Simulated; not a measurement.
**C₃H₄F₄O: single points with varied inputs**

How do the results and run time of C₃H₄F₄O respond when the settings are drawn wide?

The runs use an electronic-structure code, Gaussian basis; the settings change from run to run.

## Step 1: The relaxed structure

The structure was relaxed beforehand with PBE0-D4 in a triple-zeta def2 set.

12 atoms, charge 0, spin multiplicity 1.

Atoms are counted from 1 here; the program's logs count them from 0.

Bond lengths: O1–C2 1.395 Å, O1–H9 0.964 Å, C2–C3 1.514 Å, C2–C5 1.529 Å, C2–H10 1.095 Å, C3–F4 1.382 Å, C3–H11 1.093 Å, C3–H12 1.092 Å, C5–F6 1.333 Å, C5–F7 1.341 Å, C5–F8 1.336 Å. Angles: C2–O1–H9 107.8°, O1–C2–C3 112.0°, O1–C2–C5 110.4°, O1–C2–H10 107.5°, C3–C2–C5 113.1°, C3–C2–H10 107.9°, C5–C2–H10 105.6°, C2–C3–F4 109.5°, C2–C3–H11 109.0°, C2–C3–H12 111.9°, F4–C3–H11 107.8°, F4–C3–H12 108.6°, H11–C3–H12 110.1°, C2–C5–F6 110.9°, C2–C5–F7 110.8°, C2–C5–F8 112.1°, F6–C5–F7 107.5°, F6–C5–F8 107.6° and more.

## Step 2: r2SCAN50/6-31G

This run has multiplicity 3.

File in.yaml:

```yaml
crystal:
  periodic: [false, false, false]
  atoms:
    - {symbol: O, position_ang: [-1.240004, -0.537034, 0.995438]}
    - {symbol: C, position_ang: [-0.093672, 0.113835, 0.540430]}
    - {symbol: C, position_ang: [1.005194, -0.862022, 0.174733]}
    - {symbol: F, position_ang: [0.518103, -1.786753, -0.729965]}
    - {symbol: C, position_ang: [-0.441688, 1.076517, -0.594945]}
    - {symbol: F, position_ang: [-1.274882, 2.027542, -0.172596]}
    - {symbol: F, position_ang: [0.660555, 1.682274, -1.059976]}
    - {symbol: F, position_ang: [-1.027942, 0.452893, -1.620155]}
    - {symbol: H, position_ang: [-1.479205, -1.204030, 0.341861]}
    - {symbol: H, position_ang: [0.273426, 0.742898, 1.357572]}
    - {symbol: H, position_ang: [1.312193, -1.403473, 1.072648]}
    - {symbol: H, position_ang: [1.864924, -0.357648, -0.271044]}
basis:
  gaussian: {orbitals: 6-31G}
magnetization: {spin_polarized: true, initial_magnetization: 2}
hamiltonian: {xc: {name: r2SCAN50}}
output: {forces: true}
```

Launch:

```
> dft run in.yaml --threads 4 --pin off --events-out ev --progress --plain --max-ram 11315MiB
```

Standard output, shortened:

```text
Functional definition: r2SCAN50
  name "r2SCAN50"
  cite "Bursch, Neugebauer, Ehlert & Grimme, J. Chem. Phys. 156, 134105 (2022) doi:10.1063/5.0086040"
  cite "Furness, Kaplan, Ning, Perdew & Sun, J. Phys. Chem. Lett. 11, 8208 (2020) doi:10.1021/acs.jpclett.0c02405"
  cite "Furness, Kaplan, Ning, Perdew & Sun, J. Phys. Chem. Lett. 11, 9248 (2020) doi:10.1021/acs.jpclett.0c03077"
  parent r2scan
[...]
885 factors; integrals over basis functions are off by at most 2.1e-4 eV
[...]
mean field -16066.28485491 eV, -590.4250782988 hartree, gradient 4.3e-5 eV, S^2 2.005423; 0 other end points of the search recorded, 0 dependent functions left out
[...]
reference -16066.28485819 eV, -590.4250784195 hartree; 34, 32 occupied and 46, 48 virtual orbitals, 885 factors
Total energy: -16066.28485819 eV, -590.4250784195 hartree
Atom 0 at    -1.240004    -0.537034     0.995438 Å, force    -2.280383     2.178910     6.160992 eV/Å
Atom 1 at    -0.093672     0.113835     0.540430 Å, force     5.607203     4.377590    -1.156629 eV/Å
Atom 2 at     1.005194    -0.862022     0.174733 Å, force     0.069986     0.582413     0.991575 eV/Å
Atom 3 at     0.518103    -1.786753    -0.729965 Å, force     0.033950    -1.190959    -1.253793 eV/Å
Atom 4 at    -0.441688     1.076517    -0.594945 Å, force     0.296150    -1.841764     1.345897 eV/Å
Atom 5 at    -1.274882     2.027542    -0.172596 Å, force    -0.884941     1.195018     0.699651 eV/Å
Atom 6 at     0.660555     1.682274    -1.059976 Å, force     1.319126     0.669663    -0.615560 eV/Å
Atom 7 at    -1.027942     0.452893    -1.620155 Å, force    -0.444508    -0.526813    -1.439004 eV/Å
Atom 8 at    -1.479205    -1.204030     0.341861 Å, force    -2.929989    -5.479791    -4.376759 eV/Å
Atom 9 at     0.273426     0.742898     1.357572 Å, force    -0.494165    -0.264173    -0.080677 eV/Å
Atom 10 at     1.312193    -1.403473     1.072648 Å, force     0.010031     0.332980    -0.228993 eV/Å
Atom 11 at     1.864924    -0.357648    -0.271044 Å, force    -0.302461    -0.033074    -0.046702 eV/Å
Dipole moment:     0.497852     0.132567     0.629665 e Å
```

Run time: 4.7 s. Hardware: 4 threads of Arm Neoverse V2, shared host; peak memory 0.33 GiB.

Largest force 7.601 eV/Å, dipole 3.91 D, ⟨S²⟩ 2.005.

## Step 3: BLYP/6-31G

Options: charge +1, multiplicity 2, coordinates scaled by 0.92, D3(BJ) with three-body dispersion, the search for lower states set to light.

File in.yaml:

```yaml
crystal:
  periodic: [false, false, false]
  atoms:
    - {symbol: O, position_ang: [-1.140803, -0.494071, 0.915803]}
    - {symbol: C, position_ang: [-0.086178, 0.104729, 0.497196]}
    - {symbol: C, position_ang: [0.924778, -0.793060, 0.160754]}
    - {symbol: F, position_ang: [0.476655, -1.643813, -0.671568]}
    - {symbol: C, position_ang: [-0.406353, 0.990396, -0.547349]}
    - {symbol: F, position_ang: [-1.172891, 1.865338, -0.158789]}
    - {symbol: F, position_ang: [0.607710, 1.547692, -0.975178]}
    - {symbol: F, position_ang: [-0.945707, 0.416662, -1.490542]}
    - {symbol: H, position_ang: [-1.360869, -1.107708, 0.314512]}
    - {symbol: H, position_ang: [0.251552, 0.683466, 1.248966]}
    - {symbol: H, position_ang: [1.207217, -1.291195, 0.986836]}
    - {symbol: H, position_ang: [1.715730, -0.329036, -0.249361]}
basis:
  gaussian: {orbitals: 6-31G}
total_charge: 1
magnetization: {spin_polarized: true, initial_magnetization: 1}
hamiltonian: {xc: {name: BLYP}, dispersion: d3bjatm}
scf: {lower_state_search: light}
```

Launched as before.

Standard output:

```text
Functional definition: BLYP
  name "BLYP"
  cite "Becke, Phys. Rev. A 38, 3098 (1988) doi:10.1103/PhysRevA.38.3098"
  cite "Lee, Yang & Parr, Phys. Rev. B 37, 785 (1988) doi:10.1103/PhysRevB.37.785"
  parameter beta = 0.0042
  parameter a = 0.04918
  parameter b = 0.132
  parameter c = 0.2533
  parameter d = 0.349
  exchange = b88_x(beta = beta)
  correlation = lyp_c(a = a, b = b, c = c, d = d)
1156 factors; their error is unknown
mean field evaluation 1: about -16055.1748 eV, gradient 5.8e1 eV
mean field evaluation 2: about -16037.0327 eV, gradient 9.2e1 eV
mean field evaluation 4: about -16066.3373 eV, gradient 1.7e1 eV
mean field evaluation 8: about -16067.5422 eV, gradient 4.3e-1 eV
mean field evaluation 16: about -16067.4425 eV, gradient 1.7e-3 eV
mean field evaluation 32: about -16067.3036 eV, gradient 2.6e0 eV
mean field -16067.44253571 eV, -590.4676222835 hartree, gradient 4.6e-5 eV, S^2 0.750791; 5 other end points of the search recorded, 0 dependent functions left out
reference -16067.44274481 eV, -590.4676299678 hartree; 33, 32 occupied and 47, 48 virtual orbitals, 1156 factors
Total energy: -16067.95128181 eV, -590.4863183580 hartree
```

Wall time 2.7 s (4 threads of Arm Neoverse V2, shared host).

⟨S²⟩ 0.751.

## Step 4: RPBE/cc-pVTZ-DK

This run has D3(BJ) with three-body dispersion.

File in.yaml:

```yaml
crystal:
  periodic: [false, false, false]
  atoms:
    - {symbol: O, position_ang: [-1.240004, -0.537034, 0.995438]}
    - {symbol: C, position_ang: [-0.093672, 0.113835, 0.540430]}
    - {symbol: C, position_ang: [1.005194, -0.862022, 0.174733]}
    - {symbol: F, position_ang: [0.518103, -1.786753, -0.729965]}
    - {symbol: C, position_ang: [-0.441688, 1.076517, -0.594945]}
    - {symbol: F, position_ang: [-1.274882, 2.027542, -0.172596]}
    - {symbol: F, position_ang: [0.660555, 1.682274, -1.059976]}
    - {symbol: F, position_ang: [-1.027942, 0.452893, -1.620155]}
    - {symbol: H, position_ang: [-1.479205, -1.204030, 0.341861]}
    - {symbol: H, position_ang: [0.273426, 0.742898, 1.357572]}
    - {symbol: H, position_ang: [1.312193, -1.403473, 1.072648]}
    - {symbol: H, position_ang: [1.864924, -0.357648, -0.271044]}
basis:
  gaussian: {orbitals: cc-pVTZ-DK}
hamiltonian: {xc: {name: RPBE}, dispersion: d3bjatm}
```

Same command.

Standard output:

```text
Functional definition: RPBE
  name "RPBE"
  cite "Hammer, Hansen & Nørskov, Phys. Rev. B 59, 7413 (1999) doi:10.1103/PhysRevB.59.7413"
  cite "Perdew, Burke & Ernzerhof, Phys. Rev. Lett. 77, 3865 (1996) doi:10.1103/PhysRevLett.77.3865"
  parameter kappa = 0.804
  parameter beta = 0.06672455060314922
  exchange = rpbe_x(kappa = kappa, mu = beta*pi^2/3)
  correlation = pbe_c(beta = beta)
1486 factors; their error is unknown
mean field evaluation 1: about -16100.1103 eV, gradient 6.7e1 eV
mean field evaluation 2: about -16089.2243 eV, gradient 1.0e2 eV
mean field evaluation 4: about -16107.5644 eV, gradient 5.4e0 eV
mean field evaluation 8: about -16107.6143 eV, gradient 2.3e-1 eV
mean field evaluation 16: about -16107.5433 eV, gradient 3.8e-4 eV
mean field -16107.54332249 eV, -591.9412990166 hartree, gradient 7.2e-5 eV, S^2 0.000000; 0 other end points of the search recorded, 0 dependent functions left out
reference -16107.54335301 eV, -591.9413001380 hartree; 33, 33 occupied and 263, 263 virtual orbitals, 1486 factors
Total energy: -16108.60845442 eV, -591.9804418929 hartree
Relativity: scalar
```

It took 2.9 s on 4 threads of Arm Neoverse V2, shared host; peak memory 0.44 GiB.

## Step 5: wPBEh/cc-pVDZ

Changes to in.yaml since step 4:

```diff
@@ -16,3 +16,4 @@
 basis:
-  gaussian: {orbitals: cc-pVTZ-DK}
-hamiltonian: {xc: {name: RPBE}, dispersion: d3bjatm}
+  gaussian: {orbitals: cc-pVDZ}
+hamiltonian: {xc: {name: wPBEh}}
+output: {forces: true}
```

The command is unchanged.

Standard output, shortened:

```text
Functional definition: wPBEh
  name "wPBEh"
  cite "Heyd, Scuseria & Ernzerhof, J. Chem. Phys. 118, 8207 (2003) doi:10.1063/1.1564060"
  cite "Krukau, Vydrov, Izmaylov & Scuseria, J. Chem. Phys. 125, 224106 (2006) doi:10.1063/1.2404663"
  cite "Heyd & Scuseria, J. Chem. Phys. 120, 7274 (2004) doi:10.1063/1.1668634"
  cite "Ernzerhof & Perdew, J. Chem. Phys. 109, 3313 (1998) doi:10.1063/1.476928"
  cite "Perdew, Burke & Ernzerhof, Phys. Rev. Lett. 77, 3865 (1996) doi:10.1103/PhysRevLett.77.3865"
  parent pbe
[...]
1208 factors; integrals over basis functions are off by at most 9.4e-4 eV
101 factors; integrals over basis functions are off by at most 2.0e-7 eV
[...]
mean field -16076.88859816 eV, -590.8147586758 hartree, gradient 4.7e-5 eV, S^2 0.000000; 0 other end points of the search recorded, 0 dependent functions left out
[...]
Atom 2 at     1.005194    -0.862022     0.174733 Å, force    -0.181700     0.043464    -0.057586 eV/Å
Atom 3 at     0.518103    -1.786753    -0.729965 Å, force    -0.167334    -0.078635    -0.118314 eV/Å
Atom 4 at    -0.441688     1.076517    -0.594945 Å, force     0.064200    -0.192329     0.244426 eV/Å
Atom 5 at    -1.274882     2.027542    -0.172596 Å, force    -0.159566     0.163724     0.080282 eV/Å
Atom 6 at     0.660555     1.682274    -1.059976 Å, force     0.241858     0.107654    -0.099129 eV/Å
Atom 7 at    -1.027942     0.452893    -1.620155 Å, force    -0.108910    -0.169213    -0.177633 eV/Å
Atom 8 at    -1.479205    -1.204030     0.341861 Å, force     0.074346    -0.107955    -0.250337 eV/Å
Atom 9 at     0.273426     0.742898     1.357572 Å, force     0.065145     0.157027     0.193241 eV/Å
Atom 10 at     1.312193    -1.403473     1.072648 Å, force     0.094341    -0.121723     0.250729 eV/Å
Atom 11 at     1.864924    -0.357648    -0.271044 Å, force     0.235967     0.163673    -0.096347 eV/Å
Dipole moment:     0.315846    -0.132971     0.237639 e Å
```

Run time: 2.1 s. Hardware: 4 threads of Arm Neoverse V2, shared host; peak memory 0.35 GiB.

Largest force 0.324 eV/Å, dipole 2.00 D.

## Step 6: B3LYP5/def2-SVPD

Options: atoms shaken by 0.03 Å, a point charge of -1.00 e beside it.

File in.yaml:

```yaml
crystal:
  periodic: [false, false, false]
  atoms:
    - {symbol: O, position_ang: [-1.268155, -0.525238, 1.043232]}
    - {symbol: C, position_ang: [-0.113291, 0.099043, 0.517576]}
    - {symbol: C, position_ang: [0.991084, -0.895195, 0.155639]}
    - {symbol: F, position_ang: [0.468281, -1.751401, -0.689953]}
    - {symbol: C, position_ang: [-0.412306, 1.051392, -0.587338]}
    - {symbol: F, position_ang: [-1.316701, 2.013254, -0.162105]}
    - {symbol: F, position_ang: [0.655744, 1.705481, -1.044405]}
    - {symbol: F, position_ang: [-1.031579, 0.457788, -1.644208]}
    - {symbol: H, position_ang: [-1.507191, -1.189271, 0.371044]}
    - {symbol: H, position_ang: [0.284068, 0.752215, 1.315308]}
    - {symbol: H, position_ang: [1.306079, -1.378358, 1.060496]}
    - {symbol: H, position_ang: [1.893620, -0.328650, -0.286289]}
basis:
  gaussian: {orbitals: def2-SVPD, point_charges: [{charge: -1.00, position_ang: [5.270, 0.462, 0.660]}]}
hamiltonian: {xc: {name: B3LYP5}}
```

The command is unchanged.

Standard output, shortened:

```text
Functional definition: B3LYP5
  name "B3LYP5"
  cite "Stephens, Devlin, Chabalowski & Frisch, J. Phys. Chem. 98, 11623 (1994) doi:10.1021/j100096a001"
  cite "Becke, Phys. Rev. A 38, 3098 (1988) doi:10.1103/PhysRevA.38.3098"
  cite "Lee, Yang & Parr, Phys. Rev. B 37, 785 (1988) doi:10.1103/PhysRevB.37.785"
  cite "Vosko, Wilk & Nusair, Can. J. Phys. 58, 1200 (1980) doi:10.1139/p80-159"
[...]
1688 factors; their error is unknown
[...]
mean field -16072.95036016 eV, -590.6700310988 hartree, gradient 1.2e-5 eV, S^2 0.000000; 0 other end points of the search recorded, 0 dependent functions left out
reference -16072.95064784 eV, -590.6700416708 hartree; 33, 33 occupied and 174, 174 virtual orbitals, 1688 factors
Total energy: -16072.95064784 eV, -590.6700416708 hartree
```

Wall time 2.9 s (4 threads of Arm Neoverse V2, shared host); peak memory 0.47 GiB.

[end of part 1 of 2]
